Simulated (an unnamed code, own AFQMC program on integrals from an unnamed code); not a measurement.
# AlGeH₂ (doublet): AFQMC on the coupled-cluster ladder at scale of all distances = 1.308, cc-pVDZ

Aim: compute AlGeH₂ (doublet) with auxiliary-field quantum Monte Carlo on the same integrals as coupled cluster, and set the energies side by side.

Computed with the unnamed code, Gaussian basis, and an in-house AFQMC program on its integrals; all values are calculated. Level: cc-pVDZ, frozen cores.

Plan: PBE (unrestricted); r2SCAN (unrestricted); PBE0 (unrestricted); B3LYP (unrestricted); wB97M-V (unrestricted); B2PLYP (unrestricted); CCSD(T) on UHF; CCSDT(Q) on UHF; Phaseless AFQMC, CISD trial on UHF.

4 further runs of the same task are left out: 4 that didn't finish.

## (1) The system

The geometry derives from a PBE0/def2-TZVP stationary point (not a proven minimum). All distances are scaled together. No spin-orbit coupling is included. The filled d shell of Ge may be among the frozen orbitals whatever the setting's name suggests; the logs give the count.

4 atoms, charge 0, spin multiplicity 2.

Atoms are counted from 1 here; the program's logs count them from 0.

No contacts short enough for the rule that draws bonds.

## (2) PBE (unrestricted)

in.yaml reads:

```yaml
crystal:
  periodic: [false, false, false]
  atoms:
    - {symbol: Ge, position_ang: [0.000000, 0.004340, 0.880322]}
    - {symbol: Al, position_ang: [0.000000, -0.096133, -2.193451]}
    - {symbol: H, position_ang: [0.000000, 1.771808, -0.527833]}
    - {symbol: H, position_ang: [0.000000, 0.488811, -4.198558]}
basis:
  gaussian: {orbitals: cc-pVDZ}
magnetization: {spin_polarized: true, initial_magnetization: 1}
hamiltonian: {xc: {name: PBE}}
output: {orbitals: {seedname: orbitals}}
```

Run with:

```console
$ dft run in.yaml --threads 1 --pin off --events-out ev --progress --plain --max-ram 1382MiB
```

Output:

```text
Functional definition: PBE
  name "PBE"
  cite "Perdew, Burke & Ernzerhof, Phys. Rev. Lett. 77, 3865 (1996) doi:10.1103/PhysRevLett.77.3865"
  parent pbe
  parameter kappa = 0.804
  parameter beta = 0.06672455060314922
  exchange = pbe_x(kappa = kappa, mu = beta*pi^2/3)
  correlation = pbe_c(beta = beta)
595 factors; integrals over basis functions are off by at most 1.2e-3 eV
mean field evaluation 1: about -63129.2089 eV, gradient 1.1e1 eV
mean field evaluation 2: about -63118.5081 eV, gradient 3.0e1 eV
mean field evaluation 4: about -63130.4373 eV, gradient 3.7e0 eV
mean field evaluation 8: about -63130.6312 eV, gradient 2.1e-1 eV
mean field evaluation 16: about -63130.6322 eV, gradient 5.5e-4 eV
mean field evaluation 32: about -63130.4695 eV, gradient 2.0e0 eV
mean field evaluation 64: about -63130.6151 eV, gradient 6.0e-1 eV
mean field -63130.63218706 eV, -2320.0079413949 hartree, gradient 1.5e-5 eV, S^2 0.768871; 7 other end points of the search recorded, 0 dependent functions left out
reference -63130.63222261 eV, -2320.0079427015 hartree; 24, 23 occupied and 31, 32 virtual orbitals, 595 factors
Total energy: -63130.63222261 eV, -2320.0079427015 hartree
```

Run time: 6 s. Hardware: 1 thread of Intel Xeon Platinum 8259CL at 2.50GHz (Skylake/Cascade Lake), shared host.

From the report: ⟨S²⟩ of the determinant 0.769 (pure doublet: 0.75).

## (3) r2SCAN (unrestricted)

Edit in.yaml of step 2 so:

```diff
@@ -10,3 +10,2 @@
 magnetization: {spin_polarized: true, initial_magnetization: 1}
-hamiltonian: {xc: {name: PBE}}
-output: {orbitals: {seedname: orbitals}}
+hamiltonian: {xc: {name: r2SCAN}}
```

Launched as before.

Output:

```text
Functional definition: r2SCAN
  name "r2SCAN"
  cite "Furness, Kaplan, Ning, Perdew & Sun, J. Phys. Chem. Lett. 11, 8208 (2020) doi:10.1021/acs.jpclett.0c02405"
  cite "Furness, Kaplan, Ning, Perdew & Sun, J. Phys. Chem. Lett. 11, 9248 (2020) doi:10.1021/acs.jpclett.0c03077"
  parent r2scan
  parameter k0 = 0.174
  parameter k1 = 0.065
  parameter a1 = 4.9479
  exchange = r2scan_x(k0 = k0, k1 = k1, a1 = a1)
  correlation = r2scan_c
595 factors; integrals over basis functions are off by at most 1.2e-3 eV
mean field evaluation 1: about -63140.5208 eV, gradient 9.2e0 eV
mean field evaluation 2: about -63137.2208 eV, gradient 1.8e1 eV
mean field evaluation 4: about -63141.4656 eV, gradient 2.0e0 eV
mean field evaluation 8: about -63141.5223 eV, gradient 1.3e-1 eV
mean field evaluation 16: about -63141.5250 eV, gradient 6.5e-3 eV
mean field evaluation 32: about -63139.8178 eV, gradient 5.6e0 eV
mean field evaluation 64: about -63141.5021 eV, gradient 4.7e-1 eV
mean field -63141.52497796 eV, -2320.4082440771 hartree, gradient 1.5e-5 eV, S^2 0.797021; 9 other end points of the search recorded, 0 dependent functions left out
reference -63141.52499141 eV, -2320.4082445715 hartree; 24, 23 occupied and 31, 32 virtual orbitals, 595 factors
Total energy: -63141.52499141 eV, -2320.4082445715 hartree
```

It took 12 s on 1 thread of Intel Xeon Platinum 8259CL at 2.50GHz (Skylake/Cascade Lake), shared host.

From the report: ⟨S²⟩ of the determinant 0.797 (pure doublet: 0.75).

## (4) PBE0 (unrestricted)

Edit in.yaml of step 3 so:

```diff
@@ -10,2 +10,3 @@
 magnetization: {spin_polarized: true, initial_magnetization: 1}
-hamiltonian: {xc: {name: r2SCAN}}
+hamiltonian: {xc: {name: PBE0}}
+output: {orbitals: {seedname: orbitals}}
```

The command is unchanged.

Output:

```text
Functional definition: PBE0
  name "PBE0"
  cite "Adamo & Barone, J. Chem. Phys. 110, 6158 (1999) doi:10.1063/1.478522"
  cite "Perdew, Burke & Ernzerhof, Phys. Rev. Lett. 77, 3865 (1996) doi:10.1103/PhysRevLett.77.3865"
  parent pbe
  parameter a = 0.25
  parameter kappa = 0.804
  parameter beta = 0.06672455060314922
  exchange = (1 - a)*pbe_x(kappa = kappa, mu = beta*pi^2/3) + a*exact_x
  correlation = pbe_c(beta = beta)
595 factors; integrals over basis functions are off by at most 1.2e-3 eV
mean field evaluation 1: about -63131.4696 eV, gradient 8.5e0 eV
mean field evaluation 2: about -63130.0893 eV, gradient 1.3e1 eV
mean field evaluation 4: about -63132.3625 eV, gradient 1.0e0 eV
mean field evaluation 8: about -63132.3944 eV, gradient 1.0e-1 eV
mean field evaluation 16: about -63132.3970 eV, gradient 7.9e-3 eV
mean field evaluation 32: about -63131.4720 eV, gradient 3.7e0 eV
mean field -63132.39703179 eV, -2320.0727982425 hartree, gradient 1.6e-5 eV, S^2 0.792999; 4 other end points of the search recorded, 0 dependent functions left out
reference -63132.39705848 eV, -2320.0727992234 hartree; 24, 23 occupied and 31, 32 virtual orbitals, 595 factors
Total energy: -63132.39705848 eV, -2320.0727992234 hartree
```

Run time: 4.4 s. Hardware: 1 thread of Intel Xeon Platinum 8259CL at 2.50GHz (Skylake/Cascade Lake), shared host.

From the report: ⟨S²⟩ of the determinant 0.793 (pure doublet: 0.75).

## (5) B3LYP (unrestricted)

Edit in.yaml of step 4 so:

```diff
@@ -10,3 +10,2 @@
 magnetization: {spin_polarized: true, initial_magnetization: 1}
-hamiltonian: {xc: {name: PBE0}}
-output: {orbitals: {seedname: orbitals}}
+hamiltonian: {xc: {name: B3LYP}}
```

Same command.

Output:

```text
Functional definition: B3LYP
  name "B3LYP"
  cite "Stephens, Devlin, Chabalowski & Frisch, J. Phys. Chem. 98, 11623 (1994) doi:10.1021/j100096a001"
  cite "Becke, Phys. Rev. A 38, 3098 (1988) doi:10.1103/PhysRevA.38.3098"
  cite "Lee, Yang & Parr, Phys. Rev. B 37, 785 (1988) doi:10.1103/PhysRevB.37.785"
  cite "Vosko, Wilk & Nusair, Can. J. Phys. 58, 1200 (1980) doi:10.1139/p80-159"
  parameter a0 = 0.2
  parameter ax = 0.72
  parameter ac = 0.81
  exchange = (1 - a0 - ax)*slater_x + ax*b88_x + a0*exact_x
  correlation = (1 - ac)*vwn_rpa_c + ac*lyp_c
595 factors; integrals over basis functions are off by at most 1.2e-3 eV
mean field evaluation 1: about -63143.6096 eV, gradient 9.8e0 eV
mean field evaluation 2: about -63140.2575 eV, gradient 1.9e1 eV
mean field evaluation 4: about -63144.7321 eV, gradient 1.7e0 eV
mean field evaluation 8: about -63144.7823 eV, gradient 1.3e-1 eV
mean field evaluation 16: about -63144.7840 eV, gradient 5.7e-3 eV
mean field evaluation 32: about -63144.7584 eV, gradient 4.2e-1 eV
mean field -63144.78402436 eV, -2320.5280118232 hartree, gradient 3.2e-5 eV, S^2 0.767121; 4 other end points of the search recorded, 0 dependent functions left out
reference -63144.78424976 eV, -2320.5280201065 hartree; 24, 23 occupied and 31, 32 virtual orbitals, 595 factors
Total energy: -63144.78424976 eV, -2320.5280201065 hartree
```

Wall time 3.9 s (1 thread of Intel Xeon Platinum 8259CL at 2.50GHz (Skylake/Cascade Lake), shared host).

From the report: ⟨S²⟩ of the determinant 0.767 (pure doublet: 0.75).

## (6) wB97M-V (unrestricted)

Edit in.yaml of step 5 so:

```diff
@@ -10,2 +10,3 @@
 magnetization: {spin_polarized: true, initial_magnetization: 1}
-hamiltonian: {xc: {name: B3LYP}}
+hamiltonian: {xc: {name: wB97M-V}}
+output: {orbitals: {seedname: orbitals}}
```

The command is unchanged.

Output:

```text
Functional definition: wB97M-V
  name "wB97M-V"
  cite "Mardirossian & Head-Gordon, J. Chem. Phys. 144, 214110 (2016) doi:10.1063/1.4952647"
  cite "Becke, J. Chem. Phys. 107, 8554 (1997) doi:10.1063/1.475007"
  cite "Vydrov & Van Voorhis, J. Chem. Phys. 133, 244103 (2010) doi:10.1063/1.3521275"
  # Of w^i u^j: cxij and so on, Table III.
  parameter omega = 0.3/bohr
  parameter cx = 0.15
  parameter cx01 = 1.007
  parameter cx10 = 0.259
  parameter css00 = 0.443
  parameter css04 = -1.437
  parameter css10 = -4.535
  parameter css20 = -3.390
  parameter css43 = 4.278
  parameter cos00 = 1.000
  parameter cos10 = 1.358
  parameter cos20 = 2.924
  parameter cos21 = -8.812
  parameter cos60 = -1.390
  parameter cos61 = 9.142
  parameter b = 6.0
  parameter c = 0.01
  gx(w, u) = 1 - cx + cx01*u + cx10*w
  gss(w, u) = css00 + css04*u^4 + css10*w + css20*w^2 + css43*w^4*u^3
  gos(w, u) = cos00 + cos10*w + (cos20 + cos21*u)*w^2 + (cos60 + cos61*u)*w^6
  exchange = spin_sum(e_x_unif_sr(omega)*gx(b97_w, b97_u_x)) + cx*exact_x_sr(omega) + exact_x_lr(omega)
  correlation = spin_sum(e_c_pw_mod_same_spin*gss(b97_w, b97_u_same))
      + integral(e_c_pw_mod_opposite_spin*gos(b97_w_opposite, b97_u_opposite)) + vv10(b, c)
595 factors; integrals over basis functions are off by at most 1.2e-3 eV
187 factors; integrals over basis functions are off by at most 9.8e-6 eV
mean field evaluation 1: about -63137.9929 eV, gradient 7.7e0 eV
mean field evaluation 2: about -63138.5511 eV, gradient 4.6e0 eV
mean field evaluation 4: about -63138.8094 eV, gradient 4.2e-1 eV
mean field evaluation 8: about -63138.8247 eV, gradient 1.2e-1 eV
mean field evaluation 16: about -63138.8277 eV, gradient 7.2e-3 eV
mean field evaluation 32: about -63138.7941 eV, gradient 6.0e-1 eV
mean field -63138.82766951 eV, -2320.3091198199 hartree, gradient 4.5e-5 eV, S^2 0.772602; 3 other end points of the search recorded, 0 dependent functions left out
reference -63138.82771061 eV, -2320.3091213304 hartree; 24, 23 occupied and 31, 32 virtual orbitals, 595 factors
Total energy: -63138.82771061 eV, -2320.3091213304 hartree
```

Run time: 15 s. Hardware: 1 thread of Intel Xeon Platinum 8259CL at 2.50GHz (Skylake/Cascade Lake), shared host; peak memory 0.26 GiB.

From the report: ⟨S²⟩ of the determinant 0.773 (pure doublet: 0.75).

## (7) B2PLYP (unrestricted)

Edit in.yaml of step 6 so:

```diff
@@ -10,3 +10,3 @@
 magnetization: {spin_polarized: true, initial_magnetization: 1}
-hamiltonian: {xc: {name: wB97M-V}}
-output: {orbitals: {seedname: orbitals}}
+hamiltonian: {xc: {name: B2PLYP}}
+correlation: {electrons: outside_noble_gas}
```

The command is unchanged.

Output:

```text
Functional definition: B2PLYP
  name "B2PLYP"
  cite "Grimme, J. Chem. Phys. 124, 034108 (2006) doi:10.1063/1.2148954"
  cite "Becke, Phys. Rev. A 38, 3098 (1988) doi:10.1103/PhysRevA.38.3098"
  cite "Lee, Yang & Parr, Phys. Rev. B 37, 785 (1988) doi:10.1103/PhysRevB.37.785"
  parameter a = 0.53
  parameter c = 0.27
  exchange = (1 - a)*b88_x + a*exact_x
  correlation = (1 - c)*lyp_c + c*(mp2_os + mp2_ss)
595 factors; integrals over basis functions are off by at most 1.2e-3 eV
mean field evaluation 1: about -63125.7537 eV, gradient 7.6e0 eV
mean field evaluation 2: about -63125.7564 eV, gradient 7.6e0 eV
mean field evaluation 4: about -63126.5692 eV, gradient 1.4e0 eV
mean field evaluation 8: about -63126.6113 eV, gradient 1.6e-1 eV
mean field evaluation 16: about -63126.6222 eV, gradient 1.3e-2 eV
mean field evaluation 32: about -63126.6223 eV, gradient 6.4e-6 eV
mean field -63126.62226881 eV, -2319.8605796174 hartree, gradient 6.4e-6 eV, S^2 0.835050; 6 other end points of the search recorded, 0 dependent functions left out
19 core orbitals not correlated: weight in the atoms' cores, before any rotation towards them, 1.000 or more for the frozen orbitals, at most 0.000 for the correlated occupied ones
reference -63126.62241143 eV, -2319.8605848585 hartree; 5, 4 occupied and 31, 32 virtual orbitals, 595 factors
second order -4.78566310 eV of doubles, -0.00000000 eV of singles
Total energy: -63127.91454047 eV, -2319.9080697248 hartree
```

It took 7 s on 1 thread of Intel Xeon Platinum 8259CL at 2.50GHz (Skylake/Cascade Lake), shared host.

From the report: ⟨S²⟩ of the determinant 0.835 (pure doublet: 0.75).

## (8) CCSD(T) on UHF

Edit in.yaml of step 7 so:

```diff
@@ -10,3 +10,2 @@
 magnetization: {spin_polarized: true, initial_magnetization: 1}
-hamiltonian: {xc: {name: B2PLYP}}
-correlation: {electrons: outside_noble_gas}
+correlation: {method: ccsd_t, electrons: outside_noble_gas, hamiltonian_folder: ham}
```

Same command.

Output:

```text
Functional definition: HF
  name "HF"
  cite "Fock, Z. Phys. 61, 126 (1930) doi:10.1007/BF01340294"
  parent pbe
  exchange = exact_x
  correlation = 0
595 factors; integrals over basis functions are off by at most 1.2e-3 eV
mean field evaluation 1: about -63082.2993 eV, gradient 7.0e0 eV
mean field evaluation 2: about -63082.3048 eV, gradient 7.0e0 eV
mean field evaluation 4: about -63083.2226 eV, gradient 1.3e0 eV
mean field evaluation 8: about -63083.2918 eV, gradient 2.9e-1 eV
mean field evaluation 16: about -63083.4058 eV, gradient 8.0e-2 eV
mean field evaluation 32: about -63083.4060 eV, gradient 3.1e-3 eV
mean field evaluation 64: about -63083.2411 eV, gradient 3.8e-1 eV
mean field evaluation 96: about -63083.2446 eV, gradient 4.6e-1 eV
mean field evaluation 128: about -63080.3077 eV, gradient 4.0e0 eV
mean field evaluation 160: about -63083.3324 eV, gradient 8.6e-1 eV
mean field evaluation 192: about -63083.2501 eV, gradient 2.9e-1 eV
mean field evaluation 224: about -63076.6017 eV, gradient 1.3e1 eV
mean field evaluation 256: about -63081.7901 eV, gradient 4.9e-1 eV
mean field evaluation 288: about -63083.2530 eV, gradient 1.9e-1 eV
mean field evaluation 320: about -63082.3423 eV, gradient 1.0e0 eV
mean field evaluation 352: about -63080.0409 eV, gradient 4.9e0 eV
mean field evaluation 384: about -63081.2439 eV, gradient 2.4e-1 eV
mean field evaluation 416: about -63082.4070 eV, gradient 1.3e-3 eV
mean field evaluation 448: about -63083.2200 eV, gradient 8.6e-1 eV
mean field evaluation 480: about -63083.4050 eV, gradient 8.9e-2 eV
mean field evaluation 512: about -63082.4053 eV, gradient 1.2e-1 eV
mean field evaluation 544: about -63081.3573 eV, gradient 2.2e-1 eV
mean field evaluation 576: about -63082.1025 eV, gradient 1.7e0 eV
mean field evaluation 608: about -63081.7443 eV, gradient 2.8e0 eV
mean field evaluation 640: about -63081.3313 eV, gradient 1.0e-2 eV
mean field evaluation 672: about -63082.0831 eV, gradient 3.4e-1 eV
mean field evaluation 704: about -63081.1462 eV, gradient 1.4e0 eV
mean field evaluation 736: about -63081.5482 eV, gradient 4.4e-1 eV
mean field evaluation 768: about -63081.8041 eV, gradient 2.1e-2 eV
mean field evaluation 800: about -63081.4077 eV, gradient 1.0e0 eV
mean field evaluation 832: about -63081.2632 eV, gradient 3.2e-1 eV
mean field evaluation 864: about -63081.4708 eV, gradient 4.8e-1 eV
mean field evaluation 896: about -63081.5602 eV, gradient 2.3e0 eV
mean field evaluation 928: about -63082.4070 eV, gradient 9.5e-4 eV
mean field evaluation 960: about -63081.1396 eV, gradient 2.0e-1 eV
mean field evaluation 992: about -63081.2467 eV, gradient 2.5e-1 eV
mean field evaluation 1024: about -63081.3278 eV, gradient 1.2e-1 eV
mean field evaluation 1056: about -63081.8041 eV, gradient 1.6e-2 eV
mean field evaluation 1088: about -63080.5851 eV, gradient 1.9e-3 eV
mean field evaluation 1120: about -63080.8303 eV, gradient 4.5e-1 eV
mean field evaluation 1152: about -63079.8466 eV, gradient 3.4e0 eV
mean field evaluation 1184: about -63081.5753 eV, gradient 4.4e-1 eV
mean field evaluation 1216: about -63078.1268 eV, gradient 7.9e0 eV
mean field evaluation 1248: about -63083.3184 eV, gradient 3.0e-1 eV
mean field evaluation 1280: about -63083.2207 eV, gradient 8.1e-1 eV
mean field evaluation 1312: about -63082.0800 eV, gradient 2.3e-1 eV
mean field evaluation 1344: about -63080.5724 eV, gradient 1.9e0 eV
mean field evaluation 1376: about -63078.2549 eV, gradient 1.0e1 eV
mean field evaluation 1408: about -63081.0058 eV, gradient 2.9e-2 eV
mean field -63083.40600473 eV, -2318.2724112054 hartree, gradient 4.2e-6 eV, S^2 1.254531; 32 other end points of the search recorded, 0 dependent functions left out
determinant -63083.40600473 eV, -2318.2724112054 hartree, with singles and doubles -63087.94641419 eV, -2318.4392681755 hartree
determinant -63082.40696996 eV, -2318.2356973549 hartree, with singles and doubles -63087.00124134 eV, -2318.4045337139 hartree
determinant -63082.09800385 eV, -2318.2243430595 hartree, with singles and doubles -63086.17739816 eV, -2318.3742580355 hartree
determinant -63081.80414536 eV, -2318.2135439594 hartree, with singles and doubles -63086.06103213 eV, -2318.3699816628 hartree
determinant -63081.58882305 eV, -2318.2056310104 hartree, with singles and doubles -63085.85840452 eV, -2318.3625352353 hartree
determinant -63081.47969511 eV, -2318.2016206327 hartree, with singles and doubles -63085.49220905 eV, -2318.3490778001 hartree
determinant -63081.36991353 eV, -2318.1975862340 hartree, with singles and doubles -63085.80870739 eV, -2318.3607088995 hartree
determinant -63081.33133249 eV, -2318.1961684069 hartree, with singles and doubles -63085.31960801 eV, -2318.3427348290 hartree
determinant -63081.24900232 eV, -2318.1931428290 hartree, with singles and doubles -63086.01502307 eV, -2318.3682908609 hartree
determinant -63081.14420767 eV, -2318.1892916967 hartree, with singles and doubles -63085.92876386 eV, -2318.3651208934 hartree
determinant -63081.01146942 eV, -2318.1844136559 hartree, with singles and doubles -63084.97154672 eV, -2318.3299438125 hartree
determinant -63080.84932571 eV, -2318.1784549843 hartree, with singles and doubles -63084.86775866 eV, -2318.3261296716 hartree
determinant -63080.71246461 eV, -2318.1734254317 hartree, with singles and doubles -63085.54432936 eV, -2318.3509931863 hartree
determinant -63080.58506958 eV, -2318.1687437509 hartree, with singles and doubles -63085.00523961 eV, -2318.3311820034 hartree
determinant -63080.57696172 eV, -2318.1684457926 hartree, with singles and doubles -63085.51255452 eV, -2318.3498254823 hartree
determinant -63080.35857849 eV, -2318.1604203568 hartree, with singles and doubles -63084.36403009 eV, -2318.3076179882 hartree
19 core orbitals not correlated: weight in the atoms' cores, before any rotation towards them, 1.000 or more for the frozen orbitals, at most 0.000 for the correlated occupied ones
reference -63083.40600473 eV, -2318.2724112054 hartree; 5, 4 occupied and 31, 32 virtual orbitals, 595 factors
second order -3.25702113 eV of doubles, -0.00000000 eV of singles
cycle   1  -4.54135080 eV  change   -9.4e-4 eV  update   6.5e-3
cycle   2  -4.54536636 eV  change   -4.0e-3 eV  update   5.1e-3
cycle   3  -4.54844132 eV  change   -3.1e-3 eV  update   3.2e-3
cycle   4  -4.55147302 eV  change   -3.0e-3 eV  update   1.8e-3
cycle   5  -4.55467337 eV  change   -3.2e-3 eV  update   7.5e-4
cycle   6  -4.55667596 eV  change   -2.0e-3 eV  update   3.2e-4
cycle   7  -4.55687081 eV  change   -1.9e-4 eV  update   1.0e-4
cycle   8  -4.55685186 eV  change    1.9e-5 eV  update   5.1e-5
cycle   9  -4.55684851 eV  change    3.3e-6 eV  update   2.1e-5
cycle  10  -4.55685626 eV  change   -7.7e-6 eV  update   1.1e-5
cycle  11  -4.55686456 eV  change   -8.3e-6 eV  update   4.9e-6
perturbative correction -0.22675928 eV, -0.0083332498 hartree
Total energy: -63088.18962856 eV, -2318.4482061389 hartree
```

It took 63 s on 1 thread of Intel Xeon Platinum 8259CL at 2.50GHz (Skylake/Cascade Lake), shared host.

From the report: ⟨S²⟩ of the determinant 1.255 (pure doublet: 0.75); correlation -4.7836 eV; T1 0.072; largest double amplitude 0.12. The determinant is far from a pure spin state, so its energy mixes those of several spin states (harmless only where they are near-degenerate, as at dissociation).

This run also writes the integrals to the folder ham.

[end of part 1 of 2]
